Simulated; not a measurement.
# LiIn(111) (Fd-3m bulk, slab 11 Å thick): what a tunnelling microscope would see

Aim: relax LiIn(111) (Fd-3m bulk, slab 11 Å thick), then simulate its STM images at several biases.

Program: an electronic-structure code. Level of theory: DFT PBE, scalar-relativistic, plane waves, PAW. These are calculated values, not measurements.

## 1. The system as given

It takes space group P3m1 (No. 156, trigonal). Conventional cell: a = 4.798 Å, b = 4.798 Å, c = 27.774 Å, α = 90.00°, β = 90.00°, γ = 120.00°. Around In (site symmetry 3m) lie 1 Li at 2.94 Å and 3 In at 2.94 Å. Around In (site symmetry 3m) lie 3 Li at 2.94 Å and 4 In at 2.94 Å. Li (site symmetry 3m) has 4 In at 2.94 Å and 3 Li at 2.94 Å as nearest neighbours. Li (site symmetry 3m) is surrounded by 4 In at 2.94 Å and 4 Li at 2.94 Å. In (site symmetry 3m) has 4 Li at 2.94 Å and 4 In at 2.94 Å as nearest neighbours. Li (site symmetry 3m) is surrounded by 4 Li at 2.94 Å and 4 In at 2.94 Å. Only part of the 12 independent sites is listed.

As a file:

```
In Li
1.0
     4.79843    0.00000    0.00000
    -2.39921    4.15556    0.00000
     0.00000    0.00000   27.77422
In Li
6 6
Direct
  0.66667 0.33333 0.30604
  0.33333 0.66667 0.34130
  0.33333 0.66667 0.44710
  0.00000 0.00000 0.48237
  0.00000 0.00000 0.58816
  0.66667 0.33333 0.62343
  0.00000 0.00000 0.37657
  0.66667 0.33333 0.41184
  0.66667 0.33333 0.51763
  0.33333 0.66667 0.55290
  0.33333 0.66667 0.65870
  0.00000 0.00000 0.69396
```

Slab cut from the bulk at the bulk's listed lattice constants, lower half held.

## 2. Relaxing the atoms

Input file input.yaml:

```yaml
crystal:
  lattice:
    - [4.79842662, 0.0, 0.0]
    - [-2.39921331, 4.15555935, 0.0]
    - [0.0, 0.0, 27.7742220063]
  atoms:
    - { symbol: In, position: [0.66666667, 0.33333333, 0.3060391754] }
    - { symbol: In, position: [0.33333333, 0.66666667, 0.3413047827] }
    - { symbol: Li, position: [0.0, 0.0, 0.3765703796] }
    - { symbol: Li, position: [0.66666667, 0.33333333, 0.4118359869] }
    - { symbol: In, position: [0.33333333, 0.66666667, 0.4471015942] }
    - { symbol: In, position: [0.0, 0.0, 0.4823672015] }
    - { symbol: Li, position: [0.66666667, 0.33333333, 0.5176327985] }
    - { symbol: Li, position: [0.33333333, 0.66666667, 0.5528984058] }
    - { symbol: In, position: [0.0, 0.0, 0.5881640131] }
    - { symbol: In, position: [0.66666667, 0.33333333, 0.6234296204] }
    - { symbol: Li, position: [0.33333333, 0.66666667, 0.6586952173] }
    - { symbol: Li, position: [0.0, 0.0, 0.6939608246] }
basis:
  ecutwfc: 420
  fft_grid_basis: typed
kpoints:
  mp_grid: { grid: [6, 6, 1] }
hamiltonian:
  xc: pbe
scf:
  occupations: { method: gaussian, width: 0.1 }
output:
  forces: true
  eigenvalues: true
efield:
  axis: 3
  dipole_correction: true
  ramp_width: 0.04
relax:
  adjacent_minimum: "off"
  f_tol: 0.04
  max_steps: 40
  constraints: [{ sites: [0, 1, 2, 3, 4, 5] }]
```

On the command line:

```bash
$ dft run input.yaml --threads 1 --pin off --max-ram 2211MiB --backend cpu --events-out ev --progress --plain --runs-dir out
```

The log of the run:

```text
Warning: RAYON_NUM_THREADS=1 ignored (pool sized by the plan → 1); use --threads N
Engine: dft, x86_64-unknown-linux-gnu
Pseudopotentials: kind: paw
Pseudopotential: In, paw, valence charge 13, recommended cutoff 420 eV (normal), In.paw
Pseudopotential: Li, paw, valence charge 3, recommended cutoff 420 eV (normal), Li.paw
Functional definition: PBE
  parameter kappa = 0.804
  parameter beta = 0.06672455060314922
  exchange = pbe_x(kappa = kappa, mu = beta*pi^2/3)
  correlation = pbe_c(beta = beta)
Crystal: 12 atoms, lattice volume = 553.822 Å³
Basis set: ecut = 420 eV, 10689 PW (Γ), exchange–correlation on 72×72×384 points (8 copies of the dense FFT grid, shifted against one another)
Bands: 60, of which v1, the nominal top of the filled ones, is band 48 counted from 1 (47 counted from 0)
Symmetry: 6 space group operations
Space group: P3m1 (ITA 156), of the structure as read, at distance tolerance 8.2e-5 Å
k-points: 7 of 36 (time reversal used)
Non-local potential: In, projectors of the file, l = 0: 2, l = 1: 2, l = 2: 2, l = 3: 2
Non-local potential: Li, projectors of the file, l = 0: 3, l = 1: 2, l = 2: 1
PAW form: soft (Blöchl's): semilocal exchange-correlation on the pseudo side does not see the compensation charge
PAW one-centre angular grid: In, 590 points (default); XC on 64 Gauss nodes
PAW one-centre angular grid: Li, 110 points (default); XC on 64 Gauss nodes
Initial density: superposition of atomic densities (neutral atoms: chi_scale 0, normalization atom), corrected by the library's trained network
Initial wavefunctions: pseudopotential atomic-orbital guess
Functional: x = pbe(κ = 0.804, μ = 0.2195149727645171), c = pbe(β = 0.06672455060314922)
SCF iter   1: F=—  HF=-34816.648819 eV  |F-HF|=—  |Δ(HF+E_count)|=         —  Δρ=1.67e-3  dr2=4.30e-1  ethr=1.77e-3  p=0.152 e·Å  D=4.96e-2 V/Å  ΔV_dip=-1.38 eV  dr2_dipole=1.59e-1  V_vac-E_F(+/−)=2.53/3.91 eV  ⟨swp⟩=12.6  Hψ=2308  notcnv=0  defer=2
efield: sawtooth ramp at fractional position 0.9800 (placed from the atoms, in the widest stretch of the axis that holds none; the zero of the levels goes with the place), width 0.0400; the density the first Hamiltonian is built on has a dipole p = 0.152 e·Å; the dipole correction subtracts the counter field D = 4.96e-2 V/Å, which shifts the + side's vacuum level by -1.38 eV against the − side's; the planar-averaged density in the ramp window peaks in size at 2.0e-5 e/Å³
preconditioner: auto → LDOS  [metal: Δε(μ)=0.098 eV  Ē_g=13.631 eV  σ=0.100 eV  W_gap=0.49  n_scr=96 (ndim 8)  ℏωp=14.5 eV  f_vac=0.506  D(μ)=5.10/eV (n_scr^D=10)  β→1.0]
SCF iter   2: F=—  HF=-34816.630735 eV  |F-HF|=—  |Δ(HF+E_count)|=   1.81e-2  Δρ=9.86e-4  dr2=1.41e-2  ethr=4.48e-4  p=0.142 e·Å  D=4.65e-2 V/Å  ΔV_dip=-1.29 eV  dr2_dipole=1.51e-3  V_vac-E_F(+/−)=2.68/3.97 eV  ⟨swp⟩=2.0  Hψ=507  notcnv=0  defer=31
SCF iter   3: F=—  HF=-34816.628779 eV  |F-HF|=—  |Δ(HF+E_count)|=   1.96e-3  Δρ=5.49e-4  dr2=4.40e-3  ethr=1.46e-5  p=0.146 e·Å  D=4.76e-2 V/Å  ΔV_dip=-1.32 eV  dr2_dipole=2.65e-4  V_vac-E_F(+/−)=2.65/3.97 eV  ⟨swp⟩=2.1  Hψ=684  notcnv=0  defer=31
SCF iter   4: F=—  HF=-34816.628072 eV  |F-HF|=—  |Δ(HF+E_count)|=   7.07e-4  Δρ=1.30e-4  dr2=3.51e-4  ethr=4.58e-6  p=0.147 e·Å  D=4.80e-2 V/Å  ΔV_dip=-1.33 eV  dr2_dipole=6.75e-6  V_vac-E_F(+/−)=2.64/3.98 eV  ⟨swp⟩=2.0  Hψ=675  notcnv=0  defer=31
SCF iter   5: F=—  HF=-34816.628088 eV  |F-HF|=—  |Δ(HF+E_count)|=   1.60e-5  Δρ=7.14e-5  dr2=1.12e-4  ethr=3.66e-7  p=0.148 e·Å  D=4.84e-2 V/Å  ΔV_dip=-1.34 eV  dr2_dipole=1.66e-5  V_vac-E_F(+/−)=2.64/3.98 eV  ⟨swp⟩=2.0  Hψ=604  notcnv=0  defer=31
SCF iter   6: F=-34816.628035 eV  HF=-34816.628084 eV  |F-HF|=4.93e-5  |Δ(HF+E_count)|=   3.77e-6  Δρ=3.73e-5  dr2=3.63e-5  ethr=4.17e-8  p=0.149 e·Å  D=4.86e-2 V/Å  ΔV_dip=-1.35 eV  dr2_dipole=1.85e-5  V_vac-E_F(+/−)=2.63/3.98 eV  ⟨swp⟩=16.9  Hψ=2390  notcnv=0
SCF 1 converged in 6 iterations: F = -34816.628035 eV  dr2 = 3.63e-5
relax step   1: F+E_penalty+E_count = -34816.62803508 eV  Δ(F+E_penalty+E_count) = +0.000e0 eV  max|allowed force component| = 8.819e-1 eV/Å  Δτ_max = 0.0000 Å  (6 SCF iters, dr2 threshold 4.00e-5 eV, accepted)
[... 11 lines left out ...]
relax step   2: F+E_penalty+E_count = -34816.78107712 eV  Δ(F+E_penalty+E_count) = -1.530e-1 eV  max|allowed force component| = 4.620e-1 eV/Å  Δτ_max = 0.1949 Å  (5 SCF iters, dr2 threshold 4.86e-5 eV, accepted)
[... 9 lines left out ...]
relax step   3: F+E_penalty+E_count = -34816.87792944 eV  Δ(F+E_penalty+E_count) = -9.685e-2 eV  max|allowed force component| = 1.664e-1 eV/Å  Δτ_max = 0.1953 Å  (6 SCF iters, dr2 threshold 1.33e-5 eV, accepted)
[... 11 lines left out ...]
relax step   4: F+E_penalty+E_count = -34816.89782947 eV  Δ(F+E_penalty+E_count) = -1.990e-2 eV  max|allowed force component| = 5.266e-2 eV/Å  Δτ_max = 0.1411 Å  (8 SCF iters, dr2 threshold 3.59e-6 eV, accepted)
[... 11 lines left out ...]
relax step   5: F+E_penalty+E_count = -34816.89949353 eV  Δ(F+E_penalty+E_count) = -1.664e-3 eV  max|allowed force component| = 3.168e-2 eV/Å  Δτ_max = 0.0503 Å  (8 SCF iters, accepted)
SCF converged after 8 iterations
Free energy (F): -34816.899494 eV
Harris-Foulkes:  -34816.899494 eV  (|F-HF|=2.62e-8)
Internal energy: -34816.870171 eV  (E = F + TS)
E sigma→0 (E₀):  -34816.884832 eV
Entropy (-TS):   -0.029323 eV (-2.444 meV/atom)
Fermi energy:    1.580123 eV
Dipole field:    D = 0.052457 V/Å  (p = 0.160550 e·Å, saw-weighted, corrected)
Work function:   Φ+ = 2.5344 eV   Φ− = 3.9913 eV
Levels:          The Fermi level and band energies are counted from a zero that moves with the ramp; work functions are not
--- Per-component energies (eV) ---
  E_band       = -1375.968064
  E_kinetic    = 1585.601675
  E_local      = -71638.052314  (includes V_loc(G=0)·N_el)
  E_nonlocal   = 1995.431837
  E_hartree    = 34621.174023
  E_xc         = -1357.656517
  E_vxc        = -680.413925  (∫ρ·V_xc dr)
  E_paw        = -25046.746101  (= ΣΔE_a)
  E_vpaw       = -1883.612691  (= ΣTr[D̂ρ^β])
  E_aug_tail   = 0.000239  (compensation charges beyond the density's cutoff)
  E_efield     = 0.004211  (sawtooth field / dipole correction)
  E_vefield    = 2.714892  (∫n·V_field dr)
  E_ewald      = 25023.372776
  E_smearing   = -0.029323  (= −TS)
  E_closure    = 0.000000  (closes the sum)
  Σ components = -34816.899494   (vs F -34816.899494, Δ=0.00e0)
--- Forces (eV/Å), atoms counted from 1 ---
  atom   1  In     0.00000000     0.00000000     0.21802747
  atom   2  In    -0.00000000    -0.00000000    -0.37772479
  atom   3  Li    -0.00000000    -0.00000000    -0.22496477
  atom   4  Li     0.00000000     0.00000000     0.11271045
  atom   5  In     0.00000000     0.00000000    -0.06502972
  atom   6  In     0.00000000    -0.00000000     0.34526114
  atom   7  Li     0.00000000    -0.00000000     0.00290918
  atom   8  Li     0.00000000     0.00000000    -0.02399482
  atom   9  In     0.00000000     0.00000000    -0.02635496
  atom  10  In     0.00000000    -0.00000000     0.00949197
  atom  11  Li     0.00000000    -0.00000000     0.03167791
  atom  12  Li     0.00000000     0.00000000    -0.00204066
  max |Σ_I F_I| component: 3.16e-5 eV/Å
--- Band table (eV; the first three rows and the last of 7) ---
  k-point 0: bands = ["-46.1819", "-45.6946", "-45.6246", "-45.4375", "-45.3269", "-45.2035", "-13.4662", "-13.4662", "-13.3687", "-13.3661", "-13.3661", "-13.3379", "-13.2782", "-13.2782", "-13.1924", "-13.1924", "-13.0697", "-13.0411", "-13.0411", "-13.0111", "-13.0111", "-12.9925", "-12.9925", "-12.9733", "-12.9410", "-12.9410", "-12.8840", "-12.8840", "-12.8771", "-12.8771", "-12.8267", "-12.7207", "-12.5727", "-12.5727", "-12.5340", "-12.5340", "-7.0465", "-6.3176", "-5.6811", "-3.0839", "-1.5547", "0.3001", "1.3693", "1.3693", "1.9382", "1.9444", "1.9444", "2.1488", "2.5598", "2.5598", "2.7815", "3.0398", "3.0398", "3.1288", "3.4000", "3.5030", "3.5030", "4.2316", "4.2316", "4.3328"]
[... 3 lines left out ...]
--- Relaxed structure (5 steps of the walk, 5 accepted, 0 SCFs on fresh bases) ---
  F+E_penalty+E_count = -34816.89949353 eV   max|allowed force component| = 3.168e-2 eV/Å
  atoms:
    - { symbol: In, position: [0.6666666666666665, 0.3333333333333333, 0.3060391754] }
    - { symbol: In, position: [0.3333333333333333, 0.6666666666666666, 0.3413047827] }
    - { symbol: Li, position: [0.0, 0.0, 0.3765703796] }
    - { symbol: Li, position: [0.6666666666666665, 0.3333333333333333, 0.4118359869] }
    - { symbol: In, position: [0.3333333333333333, 0.6666666666666666, 0.4471015942] }
    - { symbol: In, position: [0.0, 0.0, 0.4823672015] }
    - { symbol: Li, position: [0.6666666666666665, 0.3333333333333333, 0.5268178561862219] }
    - { symbol: Li, position: [0.3333333333333333, 0.6666666666666666, 0.5503469027748986] }
    - { symbol: In, position: [2.0688906373025978e-18, -2.7807519256757698e-34, 0.5909521551166391] }
    - { symbol: In, position: [0.6666666666666665, 0.3333333333333333, 0.642404514347275] }
    - { symbol: Li, position: [0.3333333333333333, 0.6666666666666666, 0.6467123100086745] }
    - { symbol: Li, position: [-2.1197597330295987e-18, -1.0505062830330688e-33, 0.6911041288084111] }
```

It took 62 s on 1 thread of Intel Xeon 6975P-C (Granite Rapids), shared host; peak memory 0.8 GiB.

Step by step:

| step | E - E(step 1) (eV/cell) | largest force component (eV/Å) |
| --- | --- | --- |
| 1 | 0.0000 | 0.8819 |
| 2 | -0.1530 | 0.4620 |
| 3 | -0.2499 | 0.1664 |
| 4 | -0.2698 | 0.0527 |
| 5 | -0.2715 | 0.0317 |

Step 1 is the start.

The cell repeats along c, and a dipole correction in the vacuum removes the field between the copies.

Atoms 1, 2, 3, 4, 5, 6, counted from 1, stay fixed.

Read from this run: work function 2.53 eV (top face), 3.99 eV (bottom face); dipole along +c 0.161 e·Å per cell.

(Continued in part 2 of 2.)
